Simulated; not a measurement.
# ZrSBr: from a guess to a relaxed structure, part 3 of 3

Where does this trial cell of ZrSBr go when cell and atoms are let free?

DFT PBE, scalar-relativistic, plane waves, PAW. The steps go on from the part before.

**4. Spin check on a coarse mesh**

Contents of input.yaml:

```yaml
crystal:
  lattice:
    - [3.6462070647, -0.0049760295, 0.0]
    - [-1.8217799533, 3.169270737, 0.0]
    - [0.0, 0.0, 30.6541264]
  atoms:
    - { symbol: Zr, position: [0.0371241786, 0.9007250937, 0.2874010057], spin: 1.0 }
    - { symbol: S, position: [0.3683938819, 0.565062719, 0.2416787883] }
    - { symbol: Br, position: [0.7036242895, 0.2343032273, 0.3488462864] }
  periodic: [true, true, false]
basis:
  ecutwfc: 420
kpoints:
  mp_grid: { grid: [6, 6, 1] }
hamiltonian:
  xc: pbe
scf:
  occupations: { method: gaussian, width: 0.1 }
  lower_state_search: "off"
output:
  forces: true
  stress: true
  eigenvalues: true
  populations: true
magnetization:
  spin_polarized: true
```

Launch:

```
$ dft run input.yaml --threads 1 --pin off --max-ram 2560MiB --backend cpu --events-out ev --progress --plain --runs-dir out
```

The program printed, shortened:

```text
[...]
SCF converged after 14 iterations
Magnetization: 0.5117 μB (12.7559 up, 12.2441 down)
Absolute magnetization: 0.5254 μB (∫|ρ↑−ρ↓|, with the PAW one-centre terms)
Spin contamination: 0.0012 ħ² per cell (⟨S²⟩ above its minimum at these occupations)
Per-site moments (μB) at R_I (Å): [(0.22616870371905218, 1.0427739575970054), (0.023997049657173544, 1.0427739575970054), (0.021748453064287514, 1.165260307870574)]
[...]
--- Band table (eV; the first three rows and the last of 40) ---
  k-point 0 ↑: bands = ["-54.4481", "-32.5556", "-32.4106", "-32.4076", "-21.4439", "-17.6474", "-10.4818", "-8.5575", "-8.5345", "-8.0705", "-6.9583", "-6.9390", "-4.1171", "-4.0739", "-3.7282", "-1.8214", "-1.3340"]
[...]
--- Löwdin populations: 3 sites ---
  site symbol       q [e]    m [muB]
     0     Zr     11.4476     0.4474
     1      S      6.2525     0.0212
     2     Br      7.1536     0.0255
  spilling = 0.005850 (of n_electrons = 25.000000)
```

Run time: 44 s. Hardware: 1 thread of Arm Neoverse V1, shared host; peak memory 0.6 GiB.

By site:

```tsv
atom	moment in the atom's sphere (μB)	Löwdin electrons
Zr1	0.23	11.45
S2	0.02	6.25
Br3	0.02	7.15
```

The same cell is solved with trial moments on Zr. The largest site moment that stays is 0.23 μB and the cell's total 0.51 μB. The workflow keeps spin only above 0.25 μB on a site, so the next run goes without spin, although a moment survived, so a magnetic state may lie a little lower.

**5. Full relaxation**

The end of the coarse run is the new start.

Contents of input.yaml:

```yaml
crystal:
  lattice:
    - [3.6462070647, -0.0049760295, 0.0]
    - [-1.8217799533, 3.169270737, 0.0]
    - [0.0, 0.0, 30.6541264]
  atoms:
    - { symbol: Zr, position: [0.0371241786, 0.9007250937, 0.2874010057] }
    - { symbol: S, position: [0.3683938819, 0.565062719, 0.2416787883] }
    - { symbol: Br, position: [0.7036242895, 0.2343032273, 0.3488462864] }
  periodic: [true, true, false]
basis:
  ecutwfc: 420
kpoints:
  mp_grid: { grid: [14, 14, 1] }
hamiltonian:
  xc: pbe
scf:
  occupations: { method: gaussian, width: 0.1 }
output:
  forces: true
  stress: true
  eigenvalues: true
relax:
  adjacent_minimum: "off"
  f_tol: 0.01
  max_steps: 80
  cell: { stress_2d_tol: 0.02 }
```

Launch:

```
$ dft run input.yaml --threads 1 --pin off --max-ram 2560MiB --backend cpu --events-out ev --progress --plain --runs-dir out
```

The program printed:

```text
Warning: RAYON_NUM_THREADS=1 ignored (pool sized by the plan → 1); use --threads N
[... 10 set-up lines as earlier in the session ...]
Crystal: 3 atoms, lattice volume = 353.956 Å³
Basis set: ecut = 420 eV, 6817 PW (Γ), exchange–correlation on 50×50×432 points (8 copies of the dense FFT grid, shifted against one another)
Bands: 17, of which v1, the nominal top of the filled ones, is band 13 counted from 1 (12 counted from 0)
[... 1 set-up line as earlier in the session ...]
Space group: P1 (ITA 1), of the structure as read, at distance tolerance 7.1e-5 Å
k-points: 100 of 196 (time reversal used)
[... 10 set-up lines as earlier in the session ...]
SCF iter   1: F=—  HF=-7873.236515 eV  |F-HF|=—  |Δ(HF+E_count)|=         —  Δρ=1.28e-3  dr2=1.19e-2  ethr=1.77e-3  ⟨swp⟩=12.2  Hψ=15364  notcnv=0
preconditioner: auto → LDOS  [metal: Δε(μ)=0.017 eV  Ē_g=7.340 eV  σ=0.100 eV  W_gap=0.10  n_scr=16 (ndim 8)  ℏωp=7.6 eV  f_vac=0.766  D(μ)=2.97/eV (n_scr^D=12)  β→1.0]
SCF iter   2: F=—  HF=-7873.236995 eV  |F-HF|=—  |Δ(HF+E_count)|=   4.80e-4  Δρ=7.57e-4  dr2=2.66e-3  ethr=4.78e-5  ⟨swp⟩=3.9  Hψ=4769  notcnv=0  defer=4
SCF iter   3: F=—  HF=-7873.236339 eV  |F-HF|=—  |Δ(HF+E_count)|=   6.57e-4  Δρ=2.53e-4  dr2=5.70e-4  ethr=1.06e-5  ⟨swp⟩=2.8  Hψ=3118  notcnv=0  defer=4
SCF iter   4: F=—  HF=-7873.236299 eV  |F-HF|=—  |Δ(HF+E_count)|=   3.95e-5  Δρ=9.01e-5  dr2=9.51e-5  ethr=2.28e-6  ⟨swp⟩=3.3  Hψ=3228  notcnv=0  defer=4
SCF iter   5: F=—  HF=-7873.236396 eV  |F-HF|=—  |Δ(HF+E_count)|=   9.71e-5  Δρ=2.52e-5  dr2=5.50e-6  ethr=3.81e-7  ⟨swp⟩=2.8  Hψ=3003  notcnv=0  defer=4
SCF iter   6: F=—  HF=-7873.236398 eV  |F-HF|=—  |Δ(HF+E_count)|=   1.72e-6  Δρ=9.10e-6  dr2=3.42e-7  ethr=2.20e-8  ⟨swp⟩=3.5  Hψ=3639  notcnv=0  defer=4
SCF iter   7: F=-7873.236398 eV  HF=-7873.236398 eV  |F-HF|=1.15e-7  |Δ(HF+E_count)|=   4.24e-8  Δρ=2.32e-6  dr2=1.97e-8  ethr=4.00e-10  ⟨swp⟩=12.0  Hψ=11631  notcnv=0
SCF 1 converged in 7 iterations: F = -7873.236398 eV  dr2 = 1.97e-8
relax step   1: F+E_penalty+E_count = -7873.23639822 eV  Δ(F+E_penalty+E_count) = +0.000e0 eV  max|allowed force component| = 1.924e-1 eV/Å  Δτ_max = 0.0000 Å  P = -0.046 N/m  Ω = 353.956 Å³  fix = [c, alpha, beta]  reactions: c +0.000 N/m; alpha +0.000, beta +0.000 N/m/rad  (7 SCF iters, dr2 threshold 1.00e-7 eV, accepted)
Crystal: 3 atoms, lattice volume = 352.945 Å³
Basis set: ecut = 420 eV, 6803 PW (Γ), exchange–correlation on 50×50×432 points (8 copies of the dense FFT grid, shifted against one another)
[... 2 set-up lines as earlier in the session ...]
iter 1 solved again at ethr=1.25e-5 eV; its pass at ethr=3.10e-3 eV (dr2=3.13e-3 eV) is discarded
SCF iter   1: F=—  HF=-7873.238065 eV  |F-HF|=—  |Δ(HF+E_count)|=         —  Δρ=3.93e-4  dr2=3.09e-3  ethr=1.25e-5  ⟨swp⟩=3.9  Hψ=14223  notcnv=0
preconditioner: auto → LDOS  [metal: Δε(μ)=0.006 eV  Ē_g=7.320 eV  σ=0.100 eV  W_gap=0.03  n_scr=16 (ndim 8)  ℏωp=7.7 eV  f_vac=0.765  D(μ)=2.73/eV (n_scr^D=10)  β→1.0]
SCF iter   2: F=—  HF=-7873.237652 eV  |F-HF|=—  |Δ(HF+E_count)|=   4.13e-4  Δρ=1.98e-4  dr2=3.25e-4  ethr=1.24e-5  ⟨swp⟩=2.1  Hψ=2360  notcnv=0
SCF iter   3: F=—  HF=-7873.237597 eV  |F-HF|=—  |Δ(HF+E_count)|=   5.46e-5  Δρ=1.15e-4  dr2=1.79e-4  ethr=1.30e-6  ⟨swp⟩=3.1  Hψ=3300  notcnv=0
SCF iter   4: F=—  HF=-7873.237690 eV  |F-HF|=—  |Δ(HF+E_count)|=   9.26e-5  Δρ=3.05e-5  dr2=9.42e-6  ethr=7.16e-7  ⟨swp⟩=2.5  Hψ=2710  notcnv=0
SCF iter   5: F=-7873.237692 eV  HF=-7873.237691 eV  |F-HF|=1.01e-6  |Δ(HF+E_count)|=   1.11e-6  Δρ=1.00e-5  dr2=2.07e-7  ethr=1.20e-9  ⟨swp⟩=13.7  Hψ=14020  notcnv=0
SCF 2 converged in 5 iterations: F = -7873.237692 eV  dr2 = 2.07e-7
relax step   2: F+E_penalty+E_count = -7873.23769182 eV  Δ(F+E_penalty+E_count) = -1.294e-3 eV  max|allowed force component| = 9.568e-2 eV/Å  Δτ_max = 0.0143 Å  P = -0.093 N/m  Ω = 352.945 Å³  energy of the carried Pulay correction = +2.174e-5 eV  fix = [c, alpha, beta]  reactions: c -0.000 N/m; alpha -0.000, beta -0.000 N/m/rad  (5 SCF iters, dr2 threshold 3.00e-7 eV, accepted)
Crystal: 3 atoms, lattice volume = 352.749 Å³
iter 1 solved again at ethr=9.76e-7 eV; its pass at ethr=3.10e-3 eV (dr2=2.44e-4 eV) is discarded
SCF iter   1: F=—  HF=-7873.238056 eV  |F-HF|=—  |Δ(HF+E_count)|=         —  Δρ=1.24e-4  dr2=2.39e-4  ethr=9.76e-7  ⟨swp⟩=3.8  Hψ=13953  notcnv=0
preconditioner: auto → LDOS  [metal: Δε(μ)=0.008 eV  Ē_g=7.333 eV  σ=0.100 eV  W_gap=0.04  n_scr=16 (ndim 8)  ℏωp=7.7 eV  f_vac=0.765  D(μ)=2.85/eV (n_scr^D=10)  β→1.0]
SCF iter   2: F=—  HF=-7873.238045 eV  |F-HF|=—  |Δ(HF+E_count)|=   1.11e-5  Δρ=6.30e-5  dr2=2.72e-5  ethr=9.58e-7  ⟨swp⟩=2.2  Hψ=2411  notcnv=0
SCF iter   3: F=—  HF=-7873.238043 eV  |F-HF|=—  |Δ(HF+E_count)|=   2.38e-6  Δρ=2.91e-5  dr2=1.27e-5  ethr=1.09e-7  ⟨swp⟩=3.1  Hψ=3063  notcnv=0
SCF iter   4: F=—  HF=-7873.238042 eV  |F-HF|=—  |Δ(HF+E_count)|=   9.71e-7  Δρ=8.38e-6  dr2=1.54e-6  ethr=5.06e-8  ⟨swp⟩=2.8  Hψ=2656  notcnv=0
SCF iter   5: F=-7873.238042 eV  HF=-7873.238042 eV  |F-HF|=1.51e-7  |Δ(HF+E_count)|=   1.64e-7  Δρ=3.16e-6  dr2=4.44e-8  ethr=1.20e-9  ⟨swp⟩=11.9  Hψ=10855  notcnv=0
SCF 3 converged in 5 iterations: F = -7873.238042 eV  dr2 = 4.44e-8
relax step   3: F+E_penalty+E_count = -7873.23804229 eV  Δ(F+E_penalty+E_count) = -3.505e-4 eV  max|allowed force component| = 7.480e-3 eV/Å  Δτ_max = 0.0043 Å  P = -0.027 N/m  Ω = 352.749 Å³  energy of the carried Pulay correction = +2.595e-5 eV  fix = [c, alpha, beta]  reactions: c +0.000 N/m; alpha +0.000, beta +0.000 N/m/rad  (5 SCF iters, dr2 threshold 3.00e-7 eV, accepted)
Crystal: 3 atoms, lattice volume = 352.599 Å³
Basis set: ecut = 420 eV, 6799 PW (Γ), exchange–correlation on 50×50×432 points (8 copies of the dense FFT grid, shifted against one another)
iter 1 solved again at ethr=1.66e-8 eV; its pass at ethr=3.10e-3 eV (dr2=4.15e-6 eV) is discarded
SCF iter   1: F=—  HF=-7873.237952 eV  |F-HF|=—  |Δ(HF+E_count)|=         —  Δρ=2.91e-5  dr2=3.91e-6  ethr=1.66e-8  ⟨swp⟩=4.5  Hψ=16069  notcnv=0
preconditioner: auto → LDOS  [metal: Δε(μ)=0.005 eV  Ē_g=7.333 eV  σ=0.100 eV  W_gap=0.03  n_scr=16 (ndim 8)  ℏωp=7.7 eV  f_vac=0.765  D(μ)=2.84/eV (n_scr^D=10)  β→1.0]
SCF iter   2: F=—  HF=-7873.237976 eV  |F-HF|=—  |Δ(HF+E_count)|=   2.41e-5  Δρ=1.34e-5  dr2=7.73e-7  ethr=1.56e-8  ⟨swp⟩=2.4  Hψ=2849  notcnv=0
SCF iter   3: F=—  HF=-7873.238063 eV  |F-HF|=—  |Δ(HF+E_count)|=   8.69e-5  Δρ=3.80e-6  dr2=1.06e-7  ethr=3.09e-9  ⟨swp⟩=2.8  Hψ=2917  notcnv=0
SCF iter   4: F=—  HF=-7873.238063 eV  |F-HF|=—  |Δ(HF+E_count)|=   5.04e-8  Δρ=1.27e-6  dr2=1.10e-8  ethr=4.26e-10  ⟨swp⟩=3.3  Hψ=3204  notcnv=0
SCF iter   5: F=-7873.238063 eV  HF=-7873.238063 eV  |F-HF|=4.30e-9  |Δ(HF+E_count)|=   1.25e-8  Δρ=3.88e-7  dr2=1.11e-9  ethr=1.03e-11  ⟨swp⟩=9.7  Hψ=9860  notcnv=0
SCF 4 converged in 5 iterations: F = -7873.238063 eV  dr2 = 1.11e-9
relax step   4: F+E_penalty+E_count = -7873.23806334 eV  Δ(F+E_penalty+E_count) = -2.105e-5 eV  max|allowed force component| = 4.528e-3 eV/Å  Δτ_max = 0.0009 Å  P = -0.003 N/m  Ω = 352.599 Å³  energy of the carried Pulay correction = +2.920e-5 eV  fix = [c, alpha, beta]  reactions: c -0.000 N/m; alpha -0.000, beta -0.000 N/m/rad  (5 SCF iters, dr2 threshold 2.57e-9 eV, accepted)
[... 1 set-up line as earlier in the session ...]
iter 1 solved again at ethr=5.59e-7 eV; its pass at ethr=3.10e-3 eV (dr2=1.40e-4 eV) is discarded
SCF iter   1: F=—  HF=-7873.237923 eV  |F-HF|=—  |Δ(HF+E_count)|=         —  Δρ=1.87e-6  dr2=3.90e-9  ethr=5.59e-7  ⟨swp⟩=5.6  Hψ=22616  notcnv=0
eigensolver tolerance schedule: the retry pair's looser diagonalisation over-reported the residual by 35833.76 of it (diagonalisation noise at an unbounded share of the residual, at the tolerance the schedule requests for it); recorded, not acted on — ethr = c·dr2/N_el stays at c = 1.0e-1
SCF iter   2: F=—  HF=-7873.238034 eV  |F-HF|=—  |Δ(HF+E_count)|=   1.11e-4  Δρ=1.26e-6  dr2=6.00e-9  ethr=1.56e-11  ⟨swp⟩=6.7  Hψ=7834  notcnv=0
SCF iter   3: F=—  HF=-7873.238034 eV  |F-HF|=—  |Δ(HF+E_count)|=   1.18e-9  Δρ=5.04e-7  dr2=8.78e-10  ethr=1.56e-11  ⟨swp⟩=2.1  Hψ=2456  notcnv=0
SCF iter   4: F=—  HF=-7873.238034 eV  |F-HF|=—  |Δ(HF+E_count)|=  8.46e-11  Δρ=1.82e-7  dr2=2.06e-10  ethr=3.51e-12  ⟨swp⟩=2.8  Hψ=3078  notcnv=0
SCF iter   5: F=—  HF=-7873.238034 eV  |F-HF|=—  |Δ(HF+E_count)|=  8.61e-10  Δρ=4.99e-8  dr2=1.17e-11  ethr=1.00e-12  ⟨swp⟩=3.1  Hψ=3096  notcnv=0
SCF iter   6: F=-7873.238034 eV  HF=-7873.238034 eV  |F-HF|=9.28e-11  |Δ(HF+E_count)|=  2.68e-10  Δρ=1.74e-8  dr2=7.99e-13  ethr=1.00e-12  ⟨swp⟩=11.6  Hψ=13244  notcnv=0
SCF 5 converged in 6 iterations: F = -7873.238034 eV  dr2 = 7.99e-13
relax step   5: F+E_penalty+E_count = -7873.23803429 eV  Δ(F+E_penalty+E_count) = +2.905e-5 eV  max|allowed force component| = 4.532e-3 eV/Å  Δτ_max = 0.0000 Å  P = -0.003 N/m  Ω = 352.599 Å³  fix = [c, alpha, beta]  reactions: c +0.000 N/m; alpha -0.000, beta -0.000 N/m/rad  stress off target by 1.36e-2 N/m on what of the cell is left free  SCF on the basis re-selected at this cell (its energy is not comparable with the rows above)  (6 SCF iters)
basis re-selected at this cell: Δ(F+E_penalty+E_count) = +2.905e-5 eV, ΔP = -0.000 N/m vs the last step (what re-selecting the basis moved, of the pressure what is left beyond the Pulay correction that the steps carried, after the strain that the cell walked since its last selection, with what the two solves' SCF thresholds leave and, on support functions, any second-order correction that the steps lacked; it is no measure of the basis error at this ecutwfc). This SCF's stress stands 1.36e-2 N/m from its target on what of the cell is left free (relax.cell.stress_2d_tol is 2.00e-2 N/m) and its largest allowed force component is 4.53e-3 eV/Å (relax.f_tol is 1.00e-2 eV/Å): within both
SCF converged after 6 iterations
Free energy (F): -7873.238034 eV
Harris-Foulkes:  -7873.238034 eV  (|F-HF|=9.28e-11)
Internal energy: -7873.223833 eV  (E = F + TS)
E sigma→0 (E₀):  -7873.230934 eV
Entropy (-TS):   -0.014202 eV (-4.734 meV/atom)
Fermi energy:    -4.359835 eV
--- Per-component energies (eV) ---
  E_band       = -489.826829
  E_kinetic    = 573.116545
  E_local      = -31311.136845  (includes V_loc(G=0)·N_el)
  E_nonlocal   = 178.179610
  E_hartree    = 15274.427832
  E_xc         = -523.483777
  E_vxc        = -382.230193  (∫ρ·V_xc dr)
  E_paw        = -5800.807500  (= ΣΔE_a)
  E_vpaw       = -96.611594  (= ΣTr[D̂ρ^β])
  E_aug_tail   = 0.000026  (compensation charges beyond the density's cutoff)
  E_ewald      = 13736.480277
  E_smearing   = -0.014202  (= −TS)
  E_closure    = -0.000000  (closes the sum)
  Σ components = -7873.238034   (vs F -7873.238034, Δ=0.00e0)
--- Forces (eV/Å), atoms counted from 1 ---
  atom   1  Zr    -0.00221555    -0.00453249     0.00147569
  atom   2  S      0.00182597     0.00374937    -0.00100895
  atom   3  Br     0.00038967     0.00078315    -0.00046602
  max |Σ_I F_I| component: 7.21e-7 eV/Å
--- 2D stress c σ (N/m, compression-positive) ---
        0.007214       0.003239       0.000000
        0.003239      -0.013115       0.000000
        0.000000       0.000000      -0.000000
  P = ½ c Tr σ = -0.0030 N/m
--- Band table (eV; the first three rows and the last of 100) ---
  k-point 0: bands = ["-54.3614", "-32.4495", "-32.3027", "-32.3011", "-21.5017", "-17.5802", "-10.4783", "-8.5376", "-8.5307", "-8.0103", "-6.8784", "-6.8720", "-3.9450", "-3.9335", "-3.6369", "-1.8066", "-1.2891"]
  k-point 1: bands = ["-54.3604", "-32.4463", "-32.3164", "-32.3041", "-21.4780", "-17.5563", "-10.4401", "-8.7219", "-8.5307", "-7.9278", "-7.0704", "-6.9300", "-4.0063", "-3.8488", "-3.5672", "-1.7165", "-1.3536"]
  k-point 2: bands = ["-54.3576", "-32.4375", "-32.3546", "-32.3124", "-21.4114", "-17.4884", "-10.3387", "-9.0697", "-8.5425", "-8.0317", "-7.3275", "-7.0586", "-4.1593", "-3.6316", "-3.4809", "-1.7283", "-1.2242"]
  k-point 99: bands = ["-54.3409", "-32.5729", "-32.3836", "-32.3614", "-21.0124", "-17.0410", "-11.0266", "-9.7650", "-8.8976", "-8.7824", "-7.7426", "-7.2719", "-4.8566", "-2.1516", "-2.0156", "-1.4874", "-1.0297"]
--- Relaxed structure (4 steps of the walk, 4 accepted, 1 SCFs on fresh bases) ---
  F+E_penalty+E_count = -7873.23803429 eV   max|allowed force component| = 4.532e-3 eV/Å   (the final SCF, on the basis selected at the relaxed cell)
  cell:  # Å, volume = 352.5991 Å³
    - [3.642667006539875, -0.003916065117917767, -3.1454926665852603e-114]
    - [-1.8191029952118614, 3.159669187179948, 6.269984157800104e-114]
    - [-2.6382489876173915e-113, 4.547979888303499e-113, 30.6541264]
  atoms:
    - { symbol: Zr, position: [0.03655444358032378, 0.9002236152442846, 0.287721099127782] }
    - { symbol: S, position: [0.3693419352529958, 0.5662629489429477, 0.24144518000595028] }
    - { symbol: Br, position: [0.7032459711666805, 0.2336044758127678, 0.34875980126626765] }
```

Run time: 6.2 min. Hardware: 1 thread of Arm Neoverse V1, shared host; peak memory 0.9 GiB.

Step by step:

```tsv
step	energy from step 1 (eV/cell)	largest force component (eV/Å)	area (Å²)
1	0.0000	0.1924	11.547
2	-0.0013	0.0957	11.514
3	-0.0016	0.0075	11.507
4	-0.0017	0.0045	11.502
5	-0.0016	0.0045	11.502
```

Step 1 is the start. The plane-wave basis is chosen anew at step 5, where the geometry repeats and the energy can jump.

```tsv
	before	after
a (Å)	3.646	3.643
b (Å)	3.656	3.646
γ (°)	120.0	120.0
area (Å²/atom)	3.85	3.83
thickness between outermost nuclei (Å)	3.29	3.29
shortest distance (Å)	2.528	2.537
layer group	cm11 (No. 13)	p3m1 (No. 69)
```

**6. Variant: ecutrho_ratio 9, mp_grid.shift [0.5, 0.5, 0.0], hubbard.sites [{species: Zr, l: d, u_eff: 2.0}], hubbard.double_counting fll**

Contents of input.yaml:

```yaml
crystal:
  lattice:
    - [3.6426670065, -0.0039160651, 0.0]
    - [-1.8191029952, 3.1596691872, 0.0]
    - [0.0, 0.0, 30.6541264]
  atoms:
    - { symbol: Zr, position: [0.0365544436, 0.9002236152, 0.2877210991] }
    - { symbol: S, position: [0.3693419353, 0.5662629489, 0.24144518] }
    - { symbol: Br, position: [0.7032459712, 0.2336044758, 0.3487598013] }
  periodic: [true, true, false]
basis:
  ecutwfc: 420
  ecutrho_ratio: 9
kpoints:
  mp_grid: { grid: [14, 14, 1], shift: [0.5, 0.5, 0.0] }
hamiltonian:
  xc: pbe
  hubbard: { sites: [{ species: Zr, l: d, u_eff: 2.0 }], double_counting: fll }
scf:
  occupations: { method: gaussian, width: 0.1 }
output:
  forces: true
  eigenvalues: true
  stress: true
```

Launch:

```
$ dft run input.yaml --threads 1 --pin off --max-ram 2560MiB --backend cpu --events-out ev --progress --plain --runs-dir out
```

The program printed, shortened:

```text
Warning: RAYON_NUM_THREADS=1 ignored (pool sized by the plan → 1); use --threads N
Zr: projections on atomic orbitals take those of the free atom [Ar 3d10] 4s2 4p6 4d2 5s2, of charge +0.00 (hamiltonian.pseudopotentials.projection_atoms); the dataset's partial waves leave at most 4.4e-6 of an orbital's norm unspanned inside its sphere
[...]
        0.853160      -0.008396       0.000000
       -0.008396       0.827001       0.000000
        0.000000       0.000000       0.000000
  P = ½ c Tr σ = 0.8401 N/m
--- Band table (eV; the first three rows and the last of 98) ---
  k-point 0: bands = ["-54.7056", "-32.7797", "-32.6370", "-32.6333", "-21.5446", "-17.5713", "-10.4850", "-8.6722", "-8.5272", "-7.9268", "-7.0181", "-6.9189", "-3.7898", "-3.6943", "-3.4650", "-1.7675", "-1.3022"]
[...]
  the weakly bound empty levels are not read free of the cell's end (hubbard_term)
Occupation matrices written to <dir>
```

It took 84 s on 1 thread of Arm Neoverse V1, shared host; peak memory 1.4 GiB.

```tsv
run	ending	energy change	gap (eV)	force (eV/Å)	cycles	time
step 5	converged	0	0.00	0.01	-	6.2 min
variant	converged	+684.2 meV/atom (U changed: no physical gain or loss)	0.00	0.14	10	84 s
```

Changing the numerical grids, k-point mesh and Hubbard U moves the energy by +684.2 meV/atom, and the largest force goes from 0.01 to 0.14 eV/Å. The U term adds an energy of its own, so the shift says nothing about which run is better.

**7. Outcome**

This closing draws on all 3 parts. Changes of volume or cell count from the first structure of part 1.

```
                              quantity                                 value
symmetry at the end (tolerance 0.05 Å)             layer group p3m1 (No. 69)
                          relaxed cell  a = 3.643 Å, b = 3.646 Å, γ = 120.0°
                                  area                          3.83 Å²/atom
    thickness between outermost nuclei                                3.29 Å
              energy over the elements                         -1.38 eV/atom
                       gap on the mesh                          none (metal)
```

The symmetry goes from layer group p1 (No. 1) to layer group p3m1 (No. 69) (read at 0.05 Å; 0.001 Å gives p1 (No. 1)), and the area per atom grows by 1.5 % from the first guess. A negative formation energy is needed for stability but isn't enough; other structures and compounds were not set against it here. No finished test with a distortion of lower symmetry is shown, so the end may be a saddle point. Some metallic runs here have no spin polarisation while others do, so their energies compare only roughly. Other magnetic orders were not searched. The last relaxation has no spin, and with this many d or unpaired electrons a magnetic state may lie lower.
